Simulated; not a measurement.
# C8H16O2: single points with varied inputs

How do the results and run time of C8H16O2 respond when the settings are drawn wide?

Program: an electronic-structure code, Gaussian basis. Level of theory: the settings change from run to run. These are calculated values, not measurements.

### Step 1. The molecule

The structure was relaxed beforehand with PBE0-D4 in a triple-zeta def2 set.

SMILES `CC(C)COC(=O)C(C)C`, 26 atoms, charge 0, spin multiplicity 1.

Atoms are counted from 1 here; the program's logs count them from 0.

Bond lengths: C1–C2 1.521 Å, C1–H11 1.091 Å, C1–H12 1.095 Å, C1–H13 1.093 Å, C2–C3 1.522 Å, C2–C4 1.513 Å, C2–H14 1.097 Å, C3–H15 1.094 Å, C3–H16 1.093 Å, C3–H17 1.092 Å, C4–O5 1.429 Å, C4–H18 1.094 Å, C4–H19 1.095 Å, O5–C6 1.339 Å, C6–O7 1.202 Å, C6–C8 1.511 Å, C8–C9 1.525 Å, C8–C10 1.525 Å and more. Angles: C2–C1–H11 111.4°, C2–C1–H12 110.6°, C2–C1–H13 110.9°, H11–C1–H12 108.0°, H11–C1–H13 108.1°, H12–C1–H13 107.7°, C1–C2–C3 111.4°, C1–C2–C4 111.5°, C1–C2–H14 108.6°, C3–C2–C4 109.2°, C3–C2–H14 108.5°, C4–C2–H14 107.4°, C2–C3–H15 110.9°, C2–C3–H16 111.7°, C2–C3–H17 110.8°, H15–C3–H16 107.8°, H15–C3–H17 107.6°, H16–C3–H17 107.9° and more.

Coordinates:

```
C    -0.81181   -1.66415   -1.71422
C    -0.10575   -0.37478   -2.10429
C    -0.50235    0.07457   -3.50279
C    -0.39796    0.73773   -1.12167
O     0.09102    0.35123    0.16386
C    -0.14348    1.20804    1.16579
O    -0.72641    2.24973    1.02057
C     0.40966    0.69856    2.47594
C     1.92401    0.53768    2.40240
C    -0.27279   -0.60326    2.88191
H    -0.52426   -1.98857   -0.71296
H    -1.89791   -1.52680   -1.72597
H    -0.57074   -2.46750   -2.41430
H     0.97696   -0.55033   -2.08827
H    -1.57607    0.27931   -3.55703
H     0.02715    0.98300   -3.80090
H    -0.27747   -0.70153   -4.23739
H     0.08634    1.67209   -1.41868
H    -1.47305    0.93258   -1.05193
H     0.16397    1.47622    3.20276
H     2.41260    1.47181    2.11642
H     2.19749   -0.22847    1.67440
H     2.31513    0.23755    3.37726
H    -1.35760   -0.48744    2.93490
H     0.08114   -0.91904    3.86598
H    -0.04781   -1.39824    2.16820
```

### Step 2. rPW86-PBE/cc-pVDZ

Options: multiplicity 3, atoms shaken by 0.03 Å, D4 dispersion, high accuracy.

The input, in.yaml:

```yaml
crystal:
  periodic: [false, false, false]
  atoms:
    - {symbol: C, position_ang: [-0.831454, -1.689231, -1.675658]}
    - {symbol: C, position_ang: [-0.110041, -0.347806, -2.139087]}
    - {symbol: C, position_ang: [-0.508808, 0.036549, -3.434126]}
    - {symbol: C, position_ang: [-0.412837, 0.772630, -1.116611]}
    - {symbol: O, position_ang: [0.086040, 0.300339, 0.150786]}
    - {symbol: C, position_ang: [-0.189011, 1.245326, 1.095579]}
    - {symbol: O, position_ang: [-0.676657, 2.212206, 1.003576]}
    - {symbol: C, position_ang: [0.430947, 0.738927, 2.422180]}
    - {symbol: C, position_ang: [1.899719, 0.560999, 2.350878]}
    - {symbol: C, position_ang: [-0.303094, -0.553233, 2.873507]}
    - {symbol: H, position_ang: [-0.532529, -1.993727, -0.690116]}
    - {symbol: H, position_ang: [-1.894145, -1.590656, -1.678923]}
    - {symbol: H, position_ang: [-0.552096, -2.477799, -2.473547]}
    - {symbol: H, position_ang: [0.960941, -0.538748, -2.080133]}
    - {symbol: H, position_ang: [-1.541506, 0.300573, -3.496119]}
    - {symbol: H, position_ang: [-0.006424, 0.945473, -3.819144]}
    - {symbol: H, position_ang: [-0.319888, -0.701849, -4.254998]}
    - {symbol: H, position_ang: [0.048019, 1.688302, -1.415263]}
    - {symbol: H, position_ang: [-1.493373, 0.940470, -1.036965]}
    - {symbol: H, position_ang: [0.157396, 1.440232, 3.191255]}
    - {symbol: H, position_ang: [2.415236, 1.481114, 2.135285]}
    - {symbol: H, position_ang: [2.192599, -0.244805, 1.642348]}
    - {symbol: H, position_ang: [2.289464, 0.204841, 3.372498]}
    - {symbol: H, position_ang: [-1.394586, -0.458964, 2.911972]}
    - {symbol: H, position_ang: [0.059653, -0.868296, 3.860113]}
    - {symbol: H, position_ang: [-0.058048, -1.410085, 2.165946]}
basis:
  gaussian: {orbitals: cc-pVDZ}
magnetization: {spin_polarized: true, initial_magnetization: 2}
hamiltonian: {xc: {name: rPW86-PBE}, dispersion: d4}
accuracy: high
output: {forces: true}
```

Launch:

```console
$ dft run in.yaml --threads 4 --pin off --events-out ev --progress --plain --max-ram 63488MiB --backend cpu
```

What it wrote (excerpt; [...] marks lines left out):

```text
Functional definition: rPW86-PBE
  name "rPW86-PBE"
  cite "Murray, Lee & Langreth, J. Chem. Theory Comput. 5, 2754 (2009) doi:10.1021/ct900365q"
  cite "Perdew, Burke & Ernzerhof, Phys. Rev. Lett. 77, 3865 (1996) doi:10.1103/PhysRevLett.77.3865"
  parent pbe
[...]
5552 factors; integrals over basis functions are off by at most 7.2e-8 eV
[...]
mean field -12671.86780665 eV, -465.6825525938 hartree, gradient 4.0e-8 eV, S^2 2.002881; 6 other end points of the search recorded, 0 dependent functions left out
[...]
reference -12671.86782535 eV, -465.6825532811 hartree; 41, 39 occupied and 179, 181 virtual orbitals, 5552 factors
Total energy: -12672.54211841 eV, -465.7073330941 hartree
Atom 0 at    -0.831454    -1.689231    -1.675658 Å, force     1.863962     0.041008    -2.327381 eV/Å
Atom 1 at    -0.110041    -0.347806    -2.139087 Å, force    -0.178645    -1.659570     4.284725 eV/Å
Atom 2 at    -0.508808     0.036549    -3.434126 Å, force     0.148581     1.055695    -4.497405 eV/Å
Atom 3 at    -0.412837     0.772630    -1.116611 Å, force     0.043367    -2.204764    -0.442922 eV/Å
Atom 4 at     0.086040     0.300339     0.150786 Å, force     0.329051    -1.012433    -2.537343 eV/Å
Atom 5 at    -0.189011     1.245326     1.095579 Å, force     9.425301   -19.125213     4.385471 eV/Å
Atom 6 at    -0.676657     2.212206     1.003576 Å, force   -10.186810    20.854539    -2.149826 eV/Å
[...]
Atom 10 at    -0.532529    -1.993727    -0.690116 Å, force     0.477590    -0.370937     0.836043 eV/Å
Atom 11 at    -1.894145    -1.590656    -1.678923 Å, force    -1.443077     0.276306    -0.112122 eV/Å
Atom 12 at    -0.552096    -2.477799    -2.473547 Å, force    -0.370117     0.630227     1.149133 eV/Å
Atom 13 at     0.960941    -0.538748    -2.080133 Å, force     0.708003    -0.089577     0.018146 eV/Å
Atom 14 at    -1.541506     0.300573    -3.496119 Å, force    -1.585172     0.134299    -0.031350 eV/Å
Atom 15 at    -0.006424     0.945473    -3.819144 Å, force     0.281151     0.188798     0.166030 eV/Å
Atom 16 at    -0.319888    -0.701849    -4.254998 Å, force    -0.082684    -0.077127     0.468829 eV/Å
Atom 17 at     0.048019     1.688302    -1.415263 Å, force     0.754703     1.304818    -0.296234 eV/Å
Atom 18 at    -1.493373     0.940470    -1.036965 Å, force    -0.588082     0.085174    -0.032716 eV/Å
Atom 19 at     0.157396     1.440232     3.191255 Å, force    -0.050910     1.147538     0.473036 eV/Å
Atom 20 at     2.415236     1.481114     2.135285 Å, force     0.534307     0.766674    -0.320698 eV/Å
Atom 21 at     2.192599    -0.244805     1.642348 Å, force    -0.059034     0.306261    -0.065621 eV/Å
Atom 22 at     2.289464     0.204841     3.372498 Å, force    -0.221548     0.263595    -0.632747 eV/Å
Atom 23 at    -1.394586    -0.458964     2.911972 Å, force    -0.213762     0.222545    -0.004884 eV/Å
Atom 24 at     0.059653    -0.868296     3.860113 Å, force     0.174496    -0.070929     0.557214 eV/Å
Atom 25 at    -0.058048    -1.410085     2.165946 Å, force    -0.250189     0.641731     0.475900 eV/Å
Dipole moment:     0.100516    -0.108053    -0.072180 e Å
```

Wall time 53 s (4 threads of AMD EPYC 7R13, shared host); peak memory 2.5 GiB.

Largest force 23.309 eV/Å, dipole 0.79 D, ⟨S²⟩ 2.003.

### Step 3. revPBE0/def2-mTZVPP

This run has D3(BJ) with three-body dispersion.

The input, in.yaml:

```yaml
crystal:
  periodic: [false, false, false]
  atoms:
    - {symbol: C, position_ang: [-0.811813, -1.664148, -1.714216]}
    - {symbol: C, position_ang: [-0.105750, -0.374782, -2.104290]}
    - {symbol: C, position_ang: [-0.502346, 0.074574, -3.502787]}
    - {symbol: C, position_ang: [-0.397962, 0.737727, -1.121672]}
    - {symbol: O, position_ang: [0.091022, 0.351229, 0.163855]}
    - {symbol: C, position_ang: [-0.143481, 1.208044, 1.165785]}
    - {symbol: O, position_ang: [-0.726409, 2.249726, 1.020573]}
    - {symbol: C, position_ang: [0.409658, 0.698561, 2.475936]}
    - {symbol: C, position_ang: [1.924009, 0.537683, 2.402400]}
    - {symbol: C, position_ang: [-0.272788, -0.603261, 2.881914]}
    - {symbol: H, position_ang: [-0.524257, -1.988569, -0.712958]}
    - {symbol: H, position_ang: [-1.897912, -1.526802, -1.725969]}
    - {symbol: H, position_ang: [-0.570743, -2.467499, -2.414301]}
    - {symbol: H, position_ang: [0.976958, -0.550326, -2.088273]}
    - {symbol: H, position_ang: [-1.576067, 0.279313, -3.557027]}
    - {symbol: H, position_ang: [0.027151, 0.982996, -3.800903]}
    - {symbol: H, position_ang: [-0.277472, -0.701527, -4.237389]}
    - {symbol: H, position_ang: [0.086342, 1.672088, -1.418683]}
    - {symbol: H, position_ang: [-1.473052, 0.932584, -1.051927]}
    - {symbol: H, position_ang: [0.163968, 1.476218, 3.202757]}
    - {symbol: H, position_ang: [2.412595, 1.471805, 2.116419]}
    - {symbol: H, position_ang: [2.197495, -0.228466, 1.674403]}
    - {symbol: H, position_ang: [2.315126, 0.237545, 3.377256]}
    - {symbol: H, position_ang: [-1.357597, -0.487435, 2.934902]}
    - {symbol: H, position_ang: [0.081136, -0.919043, 3.865982]}
    - {symbol: H, position_ang: [-0.047812, -1.398241, 2.168202]}
basis:
  gaussian: {orbitals: def2-mTZVPP}
hamiltonian: {xc: {name: revPBE0}, dispersion: d3bjatm}
```

Launch:

```console
$ dft run in.yaml --threads 4 --pin off --events-out ev --progress --plain --max-ram 63488MiB --backend cuda --devices 0, --max-vram 37GiB
```

What it wrote (excerpt; [...] marks lines left out):

```text
Functional definition: revPBE0
  name "revPBE0"
  cite "Zhang & Yang, Phys. Rev. Lett. 80, 890 (1998) doi:10.1103/PhysRevLett.80.890"
  cite "Adamo & Barone, J. Chem. Phys. 110, 6158 (1999) doi:10.1063/1.478522"
  cite "Perdew, Burke & Ernzerhof, Phys. Rev. Lett. 77, 3865 (1996) doi:10.1103/PhysRevLett.77.3865"
[...]
2702 factors; their error is unknown
[...]
mean field -12650.70356263 eV, -464.9047809719 hartree, gradient 6.9e-5 eV, S^2 0.000000; 0 other end points of the search recorded, 0 dependent functions left out
reference -12650.70361015 eV, -464.9047827180 hartree; 40, 40 occupied and 240, 240 virtual orbitals, 2702 factors
Total energy: -12652.02741356 eV, -464.9534315963 hartree
```

Wall time 2.8 s (1 × H100 (card shared with other runs) with 4 threads of AMD EPYC 7R13, shared host).

### Step 4. CAM-B3LYP/aug-pcseg-2

Options: the search for lower states set to off.

in.yaml: that of step 3 with these lines changed.

```diff
@@ -30,3 +30,5 @@
 basis:
-  gaussian: {orbitals: def2-mTZVPP}
-hamiltonian: {xc: {name: revPBE0}, dispersion: d3bjatm}
+  gaussian: {orbitals: aug-pcseg-2}
+hamiltonian: {xc: {name: CAM-B3LYP}}
+scf: {lower_state_search: off}
+output: {forces: true}
```

The command is unchanged.

What it wrote (excerpt; [...] marks lines left out):

```text
Functional definition: CAM-B3LYP
  name "CAM-B3LYP"
  cite "Yanai, Tew & Handy, Chem. Phys. Lett. 393, 51 (2004) doi:10.1016/j.cplett.2004.06.011"
  cite "Iikura, Tsuneda, Yanai & Hirao, J. Chem. Phys. 115, 3540 (2001) doi:10.1063/1.1383587"
  cite "Becke, Phys. Rev. A 38, 3098 (1988) doi:10.1103/PhysRevA.38.3098"
  cite "Lee, Yang & Parr, Phys. Rev. B 37, 785 (1988) doi:10.1103/PhysRevB.37.785"
  cite "Vosko, Wilk & Nusair, Can. J. Phys. 58, 1200 (1980) doi:10.1139/p80-159"
[...]
  # Exact exchange under (alpha + beta erf(omega r))/r, Becke's under what is left of 1/r.
[...]
2998 factors; their error is unknown
1398 factors; integrals over basis functions are off by at most 3.0e-5 eV
[...]
mean field -12650.94392444 eV, -464.9136141053 hartree, gradient 8.1e-6 eV, S^2 0.000000; 0 other end points of the search recorded, 0 dependent functions left out
[...]
Atom 18 at    -1.473052     0.932584    -1.051927 Å, force     0.119739    -0.025715    -0.001072 eV/Å
Atom 19 at     0.163968     1.476218     3.202757 Å, force     0.031581    -0.086714    -0.062562 eV/Å
Atom 20 at     2.412595     1.471805     2.116419 Å, force    -0.036377    -0.085759     0.029049 eV/Å
Atom 21 at     2.197495    -0.228466     1.674403 Å, force    -0.017515     0.074696     0.074771 eV/Å
Atom 22 at     2.315126     0.237545     3.377256 Å, force    -0.033593     0.030996    -0.093367 eV/Å
Atom 23 at    -1.357597    -0.487435     2.934902 Å, force     0.096331    -0.016687     0.001406 eV/Å
Atom 24 at     0.081136    -0.919043     3.865982 Å, force    -0.037938     0.028532    -0.092516 eV/Å
Atom 25 at    -0.047812    -1.398241     2.168202 Å, force    -0.024813     0.072517     0.075800 eV/Å
Dipole moment:     0.205495    -0.411809    -0.103549 e Å
Checks for a lower state left out: stability, starts, cluster_reference, orbital_swaps, neighbouring_geometries, increment
```

It took 8 s on 1 × H100 (card shared with other runs) with 4 threads of AMD EPYC 7R13, shared host; peak host memory 1.8 GiB.

Largest force 0.228 eV/Å, dipole 2.27 D.

### Step 5. PBE-QIDH/def2-mTZVP

Set apart from the defaults: finite nuclei, the search for lower states set to light.

in.yaml: that of step 4 with these lines changed.

```diff
@@ -30,5 +30,4 @@
 basis:
-  gaussian: {orbitals: aug-pcseg-2}
-hamiltonian: {xc: {name: CAM-B3LYP}}
-scf: {lower_state_search: off}
-output: {forces: true}
+  gaussian: {orbitals: def2-mTZVP, nuclear_model: gaussian}
+hamiltonian: {xc: {name: PBE-QIDH}}
+scf: {lower_state_search: light}
```

Launch:

```console
$ dft run in.yaml --threads 4 --pin off --events-out ev --progress --plain --max-ram 63488MiB --backend cpu
```

What it wrote (excerpt; [...] marks lines left out):

```text
Functional definition: PBE-QIDH
  name "PBE-QIDH"
  cite "Brémond, Sancho-García, Pérez-Jiménez & Adamo, J. Chem. Phys. 141, 031101 (2014) doi:10.1063/1.4890314"
  cite "Perdew, Burke & Ernzerhof, Phys. Rev. Lett. 77, 3865 (1996) doi:10.1103/PhysRevLett.77.3865"
[...]
2408 factors; integrals over basis functions are off by at most 1.1e-3 eV
[...]
mean field -12620.58600041 eV, -463.7979809745 hartree, gradient 9.9e-6 eV, S^2 0.000000; 0 other end points of the search recorded, 0 dependent functions left out
10 core orbitals not correlated: weight in the atoms' cores, before any rotation towards them, 1.000 or more for the frozen orbitals, at most 0.000 for the correlated occupied ones
reference -12620.58601902 eV, -463.7979816586 hartree; 30, 30 occupied and 208, 208 virtual orbitals, 2408 factors
second order -45.91647984 eV of doubles, -0.00000000 eV of singles
Total energy: -12635.89151230 eV, -464.3604481621 hartree
```

Run time: 8 s. Hardware: 4 threads of AMD EPYC 7R13, shared host.

### Step 6. B97/def2-mTZVPP

Set apart from the defaults: multiplicity 3.

in.yaml: that of step 5 with these lines changed.

```diff
@@ -30,4 +30,5 @@
 basis:
-  gaussian: {orbitals: def2-mTZVP, nuclear_model: gaussian}
-hamiltonian: {xc: {name: PBE-QIDH}}
-scf: {lower_state_search: light}
+  gaussian: {orbitals: def2-mTZVPP}
+magnetization: {spin_polarized: true, initial_magnetization: 2}
+hamiltonian: {xc: {name: B97}}
+output: {forces: true}
```

Launch:

```console
$ dft run in.yaml --threads 4 --pin off --events-out ev --progress --plain --max-ram 63488MiB --backend cuda --devices 0, --max-vram 37GiB
```

What it wrote:

```text
Functional definition: B97
  name "B97"
  cite "Becke, J. Chem. Phys. 107, 8554 (1997) doi:10.1063/1.475007"
  parameter cx = 0.1943
  parameter cx0 = 0.8094
  parameter cx1 = 0.5073
  parameter cx2 = 0.7481
  parameter css0 = 0.1737
  parameter css1 = 2.3487
  parameter css2 = -2.4868
  parameter cos0 = 0.9454
  parameter cos1 = 0.7471
  parameter cos2 = -4.5961
  exchange = spin_sum(e_x_unif_s*poly(b97_u_x, cx0, cx1, cx2)) + cx*exact_x
  correlation = spin_sum(e_c_pw_same_spin*poly(b97_u_same, css0, css1, css2))
      + integral(e_c_pw_opposite_spin*poly(b97_u_opposite, cos0, cos1, cos2))
2607 factors; integrals over basis functions are off by at most 1.2e-3 eV
mean field evaluation 1: about -12625.7297 eV, gradient 6.6e1 eV
mean field evaluation 2: about -12596.6987 eV, gradient 9.8e1 eV
mean field evaluation 4: about -12645.5917 eV, gradient 1.6e1 eV
mean field evaluation 8: about -12646.6826 eV, gradient 6.9e-1 eV
mean field evaluation 16: about -12646.6924 eV, gradient 3.3e-2 eV
mean field evaluation 32: about -12646.5555 eV, gradient 1.3e0 eV
mean field -12646.69239398 eV, -464.7573732427 hartree, gradient 2.2e-5 eV, S^2 2.006258; 2 other end points of the search recorded, 0 dependent functions left out
the calculation of the forces begins
reference -12646.69242601 eV, -464.7573744200 hartree; 41, 39 occupied and 239, 241 virtual orbitals, 2607 factors
Total energy: -12646.69242601 eV, -464.7573744200 hartree
Atom 0 at    -0.811813    -1.664148    -1.714216 Å, force    -0.138601    -0.270399     0.083948 eV/Å
Atom 1 at    -0.105750    -0.374782    -2.104290 Å, force     0.236074    -0.027675    -0.007270 eV/Å
Atom 2 at    -0.502346     0.074574    -3.502787 Å, force    -0.075640     0.092917    -0.311405 eV/Å
Atom 3 at    -0.397962     0.737727    -1.121672 Å, force     0.026867     0.111108     0.230547 eV/Å
Atom 4 at     0.091022     0.351229     0.163855 Å, force     0.236863    -1.391421    -2.260258 eV/Å
Atom 5 at    -0.143481     1.208044     1.165785 Å, force     3.916560    -6.313914     2.433520 eV/Å
Atom 6 at    -0.726409     2.249726     1.020573 Å, force    -4.147440     7.475424    -0.847409 eV/Å
Atom 7 at     0.409658     0.698561     2.475936 Å, force    -0.309731     0.743091     0.441053 eV/Å
Atom 8 at     1.924009     0.537683     2.402400 Å, force     0.444701     0.065043    -0.047090 eV/Å
Atom 9 at    -0.272788    -0.603261     2.881914 Å, force    -0.291106    -0.325134     0.125503 eV/Å
Atom 10 at    -0.524257    -1.988569    -0.712958 Å, force     0.006965    -0.031596     0.058868 eV/Å
Atom 11 at    -1.897912    -1.526802    -1.725969 Å, force    -0.079007    -0.012135     0.006593 eV/Å
Atom 12 at    -0.570743    -2.467499    -2.414301 Å, force     0.016302    -0.071084    -0.054101 eV/Å
Atom 13 at     0.976958    -0.550326    -2.088273 Å, force     0.067217     0.005931     0.008124 eV/Å
Atom 14 at    -1.576067     0.279313    -3.557027 Å, force    -0.075877     0.015307    -0.029027 eV/Å
Atom 15 at     0.027151     0.982996    -3.800903 Å, force     0.038011     0.064246    -0.045069 eV/Å
Atom 16 at    -0.277472    -0.701527    -4.237389 Å, force     0.015729    -0.047370    -0.068693 eV/Å
Atom 17 at     0.086342     1.672088    -1.418683 Å, force     0.118190     0.139485    -0.156787 eV/Å
Atom 18 at    -1.473052     0.932584    -1.051927 Å, force    -0.218637    -0.027208    -0.080492 eV/Å
Atom 19 at     0.163968     1.476218     3.202757 Å, force     0.058800    -0.001322     0.261833 eV/Å
Atom 20 at     2.412595     1.471805     2.116419 Å, force     0.015199     0.046208    -0.002974 eV/Å
Atom 21 at     2.197495    -0.228466     1.674403 Å, force     0.015388    -0.035342    -0.048086 eV/Å
Atom 22 at     2.315126     0.237545     3.377256 Å, force     0.088579    -0.084540     0.167602 eV/Å
Atom 23 at    -1.357597    -0.487435     2.934902 Å, force    -0.045196     0.014687     0.012779 eV/Å
Atom 24 at     0.081136    -0.919043     3.865982 Å, force     0.074367    -0.094387     0.173514 eV/Å
Atom 25 at    -0.047812    -1.398241     2.168202 Å, force     0.005426    -0.039919    -0.045222 eV/Å
Dipole moment:     0.071742    -0.168158    -0.106123 e Å
```

It took 3.7 s on 1 × H100 (card shared with other runs) with 4 threads of AMD EPYC 7R13, shared host.

Largest force 8.591 eV/Å, dipole 1.02 D, ⟨S²⟩ 2.006.

### Step 7. CCSDT/STO-3G

This run has atoms shaken by 0.08 Å, a grid of angular degree 11.

The input, in.yaml:

```yaml
crystal:
  periodic: [false, false, false]
  atoms:
    - {symbol: C, position_ang: [-0.775712, -1.633397, -1.763516]}
    - {symbol: C, position_ang: [-0.086506, -0.326566, -2.113872]}
    - {symbol: C, position_ang: [-0.500660, -0.001243, -3.470907]}
    - {symbol: C, position_ang: [-0.475969, 0.769513, -1.246444]}
    - {symbol: O, position_ang: [0.119378, 0.373311, 0.183320]}
    - {symbol: C, position_ang: [-0.120235, 1.073886, 1.273991]}
    - {symbol: O, position_ang: [-0.753651, 2.312627, 1.044528]}
    - {symbol: C, position_ang: [0.501949, 0.790148, 2.513418]}
    - {symbol: C, position_ang: [2.031689, 0.507385, 2.373709]}
    - {symbol: C, position_ang: [-0.357847, -0.618889, 2.866583]}
    - {symbol: H, position_ang: [-0.562119, -2.037398, -0.673464]}
    - {symbol: H, position_ang: [-1.814121, -1.485132, -1.827032]}
    - {symbol: H, position_ang: [-0.546053, -2.353262, -2.548158]}
    - {symbol: H, position_ang: [0.874332, -0.595379, -2.004527]}
    - {symbol: H, position_ang: [-1.468937, 0.306093, -3.447817]}
    - {symbol: H, position_ang: [0.113978, 1.138196, -3.861520]}
    - {symbol: H, position_ang: [-0.301825, -0.578567, -4.081668]}
    - {symbol: H, position_ang: [0.119484, 1.610173, -1.408009]}
    - {symbol: H, position_ang: [-1.598027, 0.838318, -0.977105]}
    - {symbol: H, position_ang: [0.157501, 1.451726, 3.144499]}
    - {symbol: H, position_ang: [2.471899, 1.421101, 2.205724]}
    - {symbol: H, position_ang: [2.281871, -0.204603, 1.630357]}
    - {symbol: H, position_ang: [2.329274, 0.435814, 3.356162]}
    - {symbol: H, position_ang: [-1.483562, -0.364374, 2.843385]}
    - {symbol: H, position_ang: [0.167831, -0.937073, 3.815818]}
    - {symbol: H, position_ang: [-0.045693, -1.345321, 2.199820]}
basis:
  gaussian: {orbitals: STO-3G, final_grid: {core_spheres: 5, valence_spheres: 4, degree: 11}}
hamiltonian: {xc: {name: HF}}
correlation: {method: ccsdt}
```

Launch:

```console
$ dft run in.yaml --threads 4 --pin off --events-out ev --progress --plain --max-ram 63488MiB --backend cpu
```

What it wrote (excerpt; [...] marks lines left out):

```text
Functional definition: HF
  name "HF"
  cite "Fock, Z. Phys. 61, 126 (1930) doi:10.1007/BF01340294"
  parent pbe
[...]
1522 factors; integrals over basis functions are off by at most 3.5e-8 eV
[...]
mean field -12407.22337868 eV, -455.9570492484 hartree, gradient 3.7e-6 eV, S^2 0.000000; 0 other end points of the search recorded, 0 dependent functions left out; unrestricted orbitals would lower it
10 core orbitals not correlated: weight in the atoms' cores, before any rotation towards them, 1.000 or more for the frozen orbitals, at most 0.000 for the correlated occupied ones
reference -12407.22337868 eV, -455.9570492484 hartree; 30, 30 occupied and 26, 26 virtual orbitals, 1522 factors
second order -14.74607349 eV of doubles, -0.00000000 eV of singles
cycle   1  -16.94344453 eV  change    -2.2e0 eV  update   1.8e-1
[...]
cycle  20  -18.95435410 eV  change    2.2e-6 eV  update   2.5e-6
Total energy: -12426.17773278 eV, -456.6536089139 hartree
```

Wall time 3.6 min (4 threads of AMD EPYC 7R13, shared host); peak memory 4.2 GiB.

T1 0.014.

[end of part 1 of 2]
